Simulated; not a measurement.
# CHFGa (quartet): trial inputs and their diagnosis at a displaced geometry (v1)

2 inputs are run for CHFGa (quartet) as typed; the log has to tell whether the result can be used and what must change.

The runs use an electronic-structure code, Gaussian basis; the settings change from run to run.

### Step 1. The system

The geometry is a PBE0/def2-TZVP stationary point (not a proven minimum) with its atoms shifted at random (size 0.040 Å). No spin-orbit coupling is included. The filled d shell of Ga counts as core when cores are frozen.

4 atoms, charge 0, spin multiplicity 4.

Atoms are counted from 1 here; the program's logs count them from 0.

Bond lengths: F1–C2 1.324 Å, C2–Ga3 1.986 Å, C2–H4 1.083 Å. Angles: F1–C2–Ga3 124.8°, F1–C2–H4 112.3°, Ga3–C2–H4 122.9°.

### Step 2. Attempt 1

The input, in.yaml:

```yaml
crystal:
  periodic: [false, false, false]
  atoms:
    - {symbol: F, position_ang: [-0.031649, -0.364144, 2.132321]}
    - {symbol: C, position_ang: [-0.032483, 0.495655, 1.124886]}
    - {symbol: Ga, position_ang: [0.015481, -0.008187, -0.795939]}
    - {symbol: H, position_ang: [-0.087295, 1.523738, 1.462267]}
basis:
  gaussian: {orbitals: cc-pVDZ}
correlation: {method: fic_mrcisd_q, electrons: valence, active_space: {window: {electrons: 5, orbitals: 5}}}
magnetization: {spin_polarized: true, initial_magnetization: 3}
```

On the command line:

```
dft run in.yaml --threads 1 --pin off --events-out ev --progress --plain --max-ram 2393MiB
```

Output:

```text
Error: invalid value for `correlation.active_space`: it starts from restricted Hartree–Fock orbitals; set hamiltonian.xc: hf without magnetization.spin_polarized
```

It took 0.03 s on 1 thread of Arm Neoverse V2, shared host.

**Diagnosis.** The run was refused. An active space is asked on unrestricted orbitals. To mend it, drop spin_polarized: true.

### Step 3. Attempt 2

The input, in.yaml:

```yaml
crystal:
  periodic: [false, false, false]
  atoms:
    - {symbol: F, position_ang: [0.017517, 0.495655, 1.424886]}
    - {symbol: C, position_ang: [-0.032483, 0.495655, 1.124886]}
    - {symbol: Ga, position_ang: [0.015481, -0.008187, -0.795939]}
    - {symbol: H, position_ang: [-0.087295, 1.523738, 1.462267]}
basis:
  gaussian: {orbitals: "6-31G*"}
magnetization: {spin_polarized: false, initial_magnetization: 3}
correlation: {method: ccsd, electrons: outside_noble_gas, diis_vectors: 12}
output: {forces: true}
```

Launched as before.

Output (excerpt; [...] marks lines left out):

```text
Functional definition: HF
  name "HF"
  cite "Fock, Z. Phys. 61, 126 (1930) doi:10.1007/BF01340294"
  parent pbe
[...]
614 factors; integrals over basis functions are off by at most 5.1e-4 eV
[...]
a density is far from that of the atoms, so the factors are made again for it
662 factors; integrals over basis functions are off by at most 2.4e-4 eV
[...]
mean field -55446.22576544 eV, -2037.6112140782 hartree, gradient 3.0e-6 eV, S^2 3.750000; 6 other end points of the search recorded, 0 dependent functions left out
[...]
determinant -55446.22576544 eV, -2037.6112140782 hartree, with singles and doubles -55452.84809758 eV, -2037.8545802955 hartree
determinant -55443.73535972 eV, -2037.5196933560 hartree, with singles and doubles -55450.18393933 eV, -2037.7566742857 hartree
determinant -55443.72814517 eV, -2037.5194282264 hartree, with singles and doubles -55450.29634595 eV, -2037.7608051530 hartree
16 core orbitals not correlated, not the lowest: weight in the atoms' cores, before any rotation towards them, 0.528 or more for the frozen orbitals, at most 0.473 for the correlated occupied ones
reference -55446.22576544 eV, -2037.6112140782 hartree; 9, 6 occupied and 42, 45 virtual orbitals, 662 factors
second order -5.64498752 eV of doubles, -0.07521457 eV of singles
cycle   1  -6.62199250 eV  change    3.4e-4 eV  update   3.3e-3
[...]
cycle  12  -6.62624649 eV  change    6.6e-7 eV  update   6.7e-7
[...]
Total energy: -55452.85201193 eV, -2037.8547241453 hartree
Atom 0 at     0.017517     0.495655     1.424886 Å, force   683.931973   -26.530742  4082.075398 eV/Å
Atom 1 at    -0.032483     0.495655     1.124886 Å, force  -681.185245    -4.322542 -4084.039731 eV/Å
Atom 2 at     0.015481    -0.008187    -0.795939 Å, force     0.190213    -0.949526    -1.680773 eV/Å
Atom 3 at    -0.087295     1.523738     1.462267 Å, force    -2.936941    31.802810     3.645105 eV/Å
Dipole moment:     0.028633    -0.233928     0.605302 e Å
```

Run time: 20 s. Hardware: 1 thread of Arm Neoverse V2, shared host.

Diagnosis: The run converged, which proves nothing about the input. One atom lies on top of another. The shortest distance is 0.30 Å, against 1.08 Å in the geometry of step 1. Its energy belongs to another geometry. Fix: restore its position.

### Step 4. How the runs ended

```csv
attempt,level,ended,cause,time
1,"MRCISD+Q(5,5)/cc-pVDZ",refused,an active space is asked on unrestricted orbitals,0.03 s
2,CCSD on ROHF/6-31G*,converged,one atom lies on top of another,20 s
```

1 refused, 1 converged. The input that converges on a wrong geometry or spin is the dangerous one: no error points at it, so geometry and ⟨S²⟩ have to be checked.
